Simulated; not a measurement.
# ZrH₂ (singlet): one geometry, many settings at a displaced geometry (v2), part 2 of 2

Gaussian basis; the settings change from run to run. Earlier steps stand in the parts before.

### Step 6. CCSDT/def2-SVPD

File in.yaml:

```yaml
crystal:
  periodic: [false, false, false]
  atoms:
    - {symbol: Zr, position_ang: [0.084376, 0.005225, -0.005002]}
    - {symbol: H, position_ang: [-0.080498, 0.013599, -1.922209]}
    - {symbol: H, position_ang: [-0.003878, -0.018825, 1.927211]}
basis:
  gaussian: {orbitals: def2-SVPD}
magnetization: {spin_polarized: true, initial_magnetization: 0}
hamiltonian: {xc: {name: B3LYP}}
correlation: {method: ccsdt, electrons: outside_noble_gas}
output: {forces: true}
```

Command:

```bash
$ dft run in.yaml --threads 1 --pin off --events-out ev --progress --plain --max-ram 2393MiB
```

Output:

```text
Functional definition: B3LYP
  name "B3LYP"
  cite "Stephens, Devlin, Chabalowski & Frisch, J. Phys. Chem. 98, 11623 (1994) doi:10.1021/j100096a001"
  cite "Becke, Phys. Rev. A 38, 3098 (1988) doi:10.1103/PhysRevA.38.3098"
  cite "Lee, Yang & Parr, Phys. Rev. B 37, 785 (1988) doi:10.1103/PhysRevB.37.785"
  cite "Vosko, Wilk & Nusair, Can. J. Phys. 58, 1200 (1980) doi:10.1139/p80-159"
  parameter a0 = 0.2
  parameter ax = 0.72
  parameter ac = 0.81
  exchange = (1 - a0 - ax)*slater_x + ax*b88_x + a0*exact_x
  correlation = (1 - ac)*vwn_rpa_c + ac*lyp_c
830 factors; integrals over basis functions are off by at most 1.1e-7 eV
mean field evaluation 1: about -1307.0223 eV, gradient 1.2e1 eV
mean field evaluation 2: about -1307.0215 eV, gradient 1.2e1 eV
mean field evaluation 4: about -1308.1332 eV, gradient 1.6e0 eV
mean field evaluation 8: about -1308.1520 eV, gradient 9.8e-2 eV
mean field evaluation 16: about -1308.1521 eV, gradient 3.8e-5 eV
mean field evaluation 32: about -1308.7829 eV, gradient 1.8e-3 eV
mean field evaluation 64: about -1308.7829 eV, gradient 2.3e-6 eV
mean field evaluation 96: about -1308.7829 eV, gradient 3.0e-3 eV
mean field evaluation 128: about -1308.4354 eV, gradient 2.0e-1 eV
mean field evaluation 160: about -1308.4926 eV, gradient 4.1e-1 eV
mean field evaluation 192: about -1308.7829 eV, gradient 1.1e-3 eV
mean field evaluation 224: about -1294.4972 eV, gradient 2.1e1 eV
mean field -1308.78291262 eV, -48.0968849138 hartree, gradient 1.9e-10 eV, S^2 0.975808; 16 other end points of the search recorded, 0 dependent functions left out
4 core orbitals not correlated: weight in the atoms' cores, before any rotation towards them, 0.999 or more for the frozen orbitals, at most 0.001 for the correlated occupied ones
reference -1294.23557829 eV, -47.5622802377 hartree; 3, 3 occupied and 43, 43 virtual orbitals, 830 factors
second order -1.90809655 eV of doubles, -0.12550354 eV of singles
cycle   1  -2.40237273 eV  change   -3.7e-1 eV  update   6.0e-2
cycle   2  -2.61398193 eV  change   -2.1e-1 eV  update   3.2e-2
cycle   3  -2.64305630 eV  change   -2.9e-2 eV  update   2.0e-2
cycle   4  -2.67417042 eV  change   -3.1e-2 eV  update   1.6e-2
cycle   5  -2.69326622 eV  change   -1.9e-2 eV  update   1.2e-2
cycle   6  -2.71044594 eV  change   -1.7e-2 eV  update   1.0e-2
cycle   7  -2.72679686 eV  change   -1.6e-2 eV  update   7.9e-3
cycle   8  -2.73824161 eV  change   -1.1e-2 eV  update   6.4e-3
cycle   9  -2.74229881 eV  change   -4.1e-3 eV  update   5.4e-3
cycle  10  -2.74564324 eV  change   -3.3e-3 eV  update   4.8e-3
cycle  11  -2.75060450 eV  change   -5.0e-3 eV  update   4.6e-3
cycle  12  -2.75701615 eV  change   -6.4e-3 eV  update   4.3e-3
cycle  13  -2.76945808 eV  change   -1.2e-2 eV  update   3.9e-3
cycle  14  -2.77662318 eV  change   -7.2e-3 eV  update   2.8e-3
cycle  15  -2.78317102 eV  change   -6.5e-3 eV  update   1.9e-3
cycle  16  -2.78652010 eV  change   -3.3e-3 eV  update   1.2e-3
cycle  17  -2.78731347 eV  change   -7.9e-4 eV  update   7.6e-4
cycle  18  -2.78716595 eV  change    1.5e-4 eV  update   5.1e-4
cycle  19  -2.78706809 eV  change    9.8e-5 eV  update   3.5e-4
cycle  20  -2.78709296 eV  change   -2.5e-5 eV  update   2.6e-4
cycle  21  -2.78711284 eV  change   -2.0e-5 eV  update   2.1e-4
cycle  22  -2.78698680 eV  change    1.3e-4 eV  update   1.5e-4
cycle  23  -2.78682115 eV  change    1.7e-4 eV  update   1.0e-4
cycle  24  -2.78664603 eV  change    1.8e-4 eV  update   7.9e-5
cycle  25  -2.78653494 eV  change    1.1e-4 eV  update   5.0e-5
cycle  26  -2.78647690 eV  change    5.8e-5 eV  update   3.0e-5
cycle  27  -2.78641576 eV  change    6.1e-5 eV  update   2.2e-5
cycle  28  -2.78637507 eV  change    4.1e-5 eV  update   1.6e-5
cycle  29  -2.78635388 eV  change    2.1e-5 eV  update   1.3e-5
cycle  30  -2.78634135 eV  change    1.3e-5 eV  update   1.0e-5
cycle  31  -2.78632951 eV  change    1.2e-5 eV  update   7.2e-6
cycle  32  -2.78632183 eV  change    7.7e-6 eV  update   5.0e-6
cycle  33  -2.78631519 eV  change    6.6e-6 eV  update   3.8e-6
cycle  34  -2.78631187 eV  change    3.3e-6 eV  update   3.0e-6
cycle  35  -2.78630888 eV  change    3.0e-6 eV  update   2.5e-6
cycle  36  -2.78630510 eV  change    3.8e-6 eV  update   2.0e-6
cycle  37  -2.78630600 eV  change   -8.9e-7 eV  update   1.3e-6
cycle  38  -2.78630722 eV  change   -1.2e-6 eV  update   9.3e-7
cycle  39  -2.78630822 eV  change   -1.0e-6 eV  update   5.6e-7
cycle  40  -2.78630910 eV  change   -8.8e-7 eV  update   4.1e-7
cycle  41  -2.78630988 eV  change   -7.8e-7 eV  update   2.7e-7
cycle  42  -2.78631029 eV  change   -4.1e-7 eV  update   2.2e-7
cycle  43  -2.78631077 eV  change   -4.8e-7 eV  update   1.9e-7
cycle  44  -2.78631080 eV  change   -3.4e-8 eV  update   1.6e-7
cycle  45  -2.78631086 eV  change   -5.7e-8 eV  update   1.2e-7
cycle  46  -2.78631091 eV  change   -4.3e-8 eV  update   1.1e-7
cycle  47  -2.78631093 eV  change   -2.9e-8 eV  update   8.5e-8
cycle  48  -2.78631101 eV  change   -7.6e-8 eV  update   8.1e-8
cycle  49  -2.78631105 eV  change   -3.5e-8 eV  update   6.3e-8
cycle  50  -2.78631101 eV  change    3.2e-8 eV  update   6.0e-8
cycle  51  -2.78631110 eV  change   -9.1e-8 eV  update   5.1e-8
cycle  52  -2.78631109 eV  change    1.9e-8 eV  update   5.5e-8
cycle   1  -2.78631108 eV  update   9.7e-8
cycle   2  -2.78631107 eV  change    6.9e-9 eV  update   6.2e-8
cycle   3  -2.78631105 eV  change    2.3e-8 eV  update   5.0e-8
cycle   4  -2.78631102 eV  change    3.1e-8 eV  update   4.3e-8
cycle   5  -2.78631097 eV  change    5.1e-8 eV  update   3.9e-8
cycle   6  -2.78631091 eV  change    5.8e-8 eV  update   3.4e-8
cycle   7  -2.78631086 eV  change    4.6e-8 eV  update   3.0e-8
cycle   8  -2.78631082 eV  change    4.3e-8 eV  update   2.6e-8
cycle   9  -2.78631078 eV  change    3.7e-8 eV  update   2.2e-8
cycle  10  -2.78631076 eV  change    2.4e-8 eV  update   1.8e-8
cycle  11  -2.78631075 eV  change    1.2e-8 eV  update   1.4e-8
cycle  12  -2.78631074 eV  change    8.6e-9 eV  update   1.2e-8
cycle  13  -2.78631073 eV  change    7.7e-9 eV  update   9.5e-9
cycle  14  -2.78631072 eV  change    5.6e-9 eV  update   7.8e-9
cycle  15  -2.78631072 eV  change    5.3e-9 eV  update   6.6e-9
cycle  16  -2.78631072 eV  change    4.2e-9 eV  update   5.6e-9
cycle  17  -2.78631071 eV  change    4.6e-9 eV  update   4.7e-9
cycle  18  -2.78631071 eV  change    4.7e-9 eV  update   3.9e-9
cycle  19  -2.78631070 eV  change    3.2e-9 eV  update   3.3e-9
cycle  20  -2.78631070 eV  change    2.6e-9 eV  update   2.9e-9
cycle  21  -2.78631070 eV  change    1.5e-9 eV  update   2.6e-9
cycle  22  -2.78631070 eV  change   9.4e-10 eV  update   2.3e-9
cycle  23  -2.78631070 eV  change   6.4e-11 eV  update   2.0e-9
cycle  24  -2.78631070 eV  change  -7.9e-10 eV  update   1.8e-9
cycle  25  -2.78631070 eV  change  -7.2e-10 eV  update   1.6e-9
cycle  26  -2.78631070 eV  change  -7.3e-10 eV  update   1.4e-9
cycle  27  -2.78631070 eV  change  -5.6e-10 eV  update   1.2e-9
cycle  28  -2.78631070 eV  change  -5.8e-10 eV  update   1.1e-9
cycle  29  -2.78631070 eV  change  -4.4e-10 eV  update  9.4e-10
cycle  30  -2.78631070 eV  change  -3.1e-10 eV  update  8.5e-10
cycle  31  -2.78631070 eV  change  -2.7e-10 eV  update  7.5e-10
cycle  32  -2.78631070 eV  change  -3.1e-10 eV  update  6.8e-10
WARN: the results are in doubt because among natural orbitals full CI differs from the method by +0.413 eV
the calculation of the forces begins
mean field evaluation 256: about -1308.7829 eV, gradient 1.9e-10 eV
Total energy: -1297.02188899 eV, -47.6646752673 hartree
Atom 0 at     0.084376     0.005225    -0.005002 Å, force     0.373513     0.022176     0.076880 eV/Å
Atom 1 at    -0.080498     0.013599    -1.922209 Å, force    -0.198417    -0.007731    -0.460704 eV/Å
Atom 2 at    -0.003878    -0.018825     1.927211 Å, force    -0.175096    -0.014445     0.383824 eV/Å
Dipole moment:     0.093665     0.005834    -0.008980 e Å
In doubt: among natural orbitals full CI differs from the method by +0.413 eV
```

Wall time 6.2 min (1 thread of Arm Neoverse V2, shared host); peak memory 0.77 GiB.

From the report: ⟨S²⟩ of the determinant 0.976 (pure singlet: 0.00); correlation -2.7863 eV; T1 0.036; largest double amplitude 0.38. The determinant of CCSDT (⟨S²⟩ 0.98) is far from a pure spin state, so its energy mixes those of several spin states; high orders of coupled cluster remove much of that, low ones don't. The orbitals are Kohn-Sham ones, so correlation energy and T1 don't compare with those on Hartree-Fock orbitals. The program marks this result as in doubt; its last lines say why.

### Step 7. All runs side by side

 † marks a result that the program doubts.

| level | correlated | functions | energy (eV) | time |
| --- | --- | --- | --- | --- |
| BCCD on RHF/def2-TZVP | all | 52 | -1301.8570 | 1.1 s |
| HF/def2-SVP |  | 41 | -1294.4387 | 3 s |
| BCCD/def2-mTZVP (on r2SCAN orbitals) | outside noble gas | 39 | -1295.9150 | 14 s |
| HF/def2-SVPD |  | 50 | -1294.4655 | 4 s |
| CCSDT/def2-SVPD (on B3LYP orbitals) † | outside noble gas | 50 | -1297.0219 | 6.2 min |

### Step 8. Outcome

This closing draws on all 2 parts.

```
quantity                                           value
    runs                                               5
quickest                    BCCD on RHF/def2-TZVP, 1.1 s
 slowest  CCSDT/def2-SVPD (on B3LYP orbitals) †, 6.2 min
```

In words: Total energies in different bases, with other cores or another treatment of relativity can't be set against each other. CCSDT/def2-SVPD (on B3LYP orbitals) † took 339 times as long as BCCD on RHF/def2-TZVP; the jobs differ in more than the method.
